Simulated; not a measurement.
# BaTiO3: a relaxation

This session takes BaTiO3 and sets out to find the bulk's equilibrium cell.

The COD entry's cell or inner coordinates are ideal or old and differ from later refinements, so a difference from it is no clean test against experiment.

Computed with an electronic-structure code (DFT PBE+D3(BJ), scalar-relativistic, plane waves, PAW, unless a step's input says otherwise).

1 further run of the same task is left out (set aside as unsound or not needed). Runs told in other sessions of the task aren't counted.

### 1 The system as given

The structure is tetragonal, space group P4mm (No. 99). The conventional cell has a = 4.000 Å, b = 4.000 Å, c = 4.018 Å, α = 90.00°, β = 90.00°, γ = 90.00°. Ba (site symmetry 4mm) is surrounded by 12 O at 2.79 to 2.88 Å. Ti (site symmetry 4mm) has 6 O at 1.89 to 2.13 Å in its first shell of neighbours. O (site symmetry 4mm) has 2 Ti at 1.89 to 2.13 Å and 4 Ba at 2.83 Å in its first shell of neighbours. Around O (site symmetry 2mm) lie 2 Ti at 2.00 Å and 4 Ba at 2.79 to 2.88 Å.

Structure file:

```
CELL_PARAMETERS angstrom
3.99980 0.00000 0.00000
0.00000 3.99980 0.00000
0.00000 0.00000 4.01800
ATOMIC_POSITIONS crystal
Ba 0.00000 0.00000 0.00000
Ti 0.50000 0.50000 0.49000
O 0.50000 0.50000 0.01900
O 0.50000 0.00000 0.51700
O 0.00000 0.50000 0.51700
```

The structure comes from the Crystallography Open Database.

(A quick probe on a coarse mesh, which set the mesh and smearing, is not shown.)

### 3 Full relaxation

input.yaml

```yaml
crystal:
  lattice:
    - [3.9998, 0.0, 0.0]
    - [0.0, 3.9998, 0.0]
    - [0.0, 0.0, 4.018]
  atoms:
    - { symbol: Ba, position: [0.0, 0.0, 0.0] }
    - { symbol: Ti, position: [0.5, 0.5, 0.49] }
    - { symbol: O, position: [0.5, 0.5, 0.019] }
    - { symbol: O, position: [0.5, 0.0, 0.517] }
    - { symbol: O, position: [0.0, 0.5, 0.517] }
basis:
  ecutwfc: 420
kpoints:
  mp_grid: { grid: [8, 8, 8] }
hamiltonian:
  xc: pbe
  dispersion: d3bj
scf:
  occupations: { method: gaussian, width: 0.02 }
output:
  forces: true
  stress: true
  eigenvalues: true
  write_density: true
  write_potential: true
  elf: true
  volumetric_format: npy
relax:
  adjacent_minimum: "off"
  f_tol: 0.005
  max_steps: 80
  cell: { stress_tol: 0.05 }
```

Launch:

```sh
$ dft run input.yaml --threads 8 --pin off --max-ram 22528MiB --backend cpu --events-out ev --progress --plain --runs-dir out
```

Before running it: what results should come out? Wanted: bulk: relaxed cell; bulk: volume.

The runs gave:

| quantity | value |
| --- | --- |
| bulk: relaxed cell | a = 3.974 Å, b = 3.974 Å, c = 4.092 Å, α = 90.00°, β = 90.00°, γ = 90.00° |
| bulk: space group (0.01 Å) | P4mm (No. 99) |
| bulk: volume | 12.92 Å³/atom |

What this shows: Relaxation raised the bulk's volume by 0.5 %. The shape changed too: the edges of the input's cell moved by -0.7, -0.7, +1.8 %. Against the measured lattice constant a of BaTiO3, 3.9905 Å (300 K; “X-ray diffractometry for the structure determination of a submicrometre single powder grain”, 2009, pmc:2678016), the calculated 3.974 Å is off by -0.4 %. That is the cell relaxed with PBE+D3(BJ), without thermal expansion or zero-point motion.

**Sources of the measured values.**

From “X-ray diffractometry for the structure determination of a submicrometre single powder grain”, 2009, pmc:2678016, for a bulk crystal of BaTiO3 at 300 K: lattice constant a 3.9905 ± 0.0013 Å.

Wall time of the runs: PBE+D3(BJ) single point (5 atoms), 1.5 s; PBE+D3(BJ) cell relaxation (5 atoms), 32 s; PBE+D3(BJ) relaxation (40 atoms), 4.9 min. They ran on 8 threads of Intel Xeon at 2.7 GHz. The times give a sense of scale, and aren't a controlled comparison. The hosts were shared with other jobs. The program was a development build.
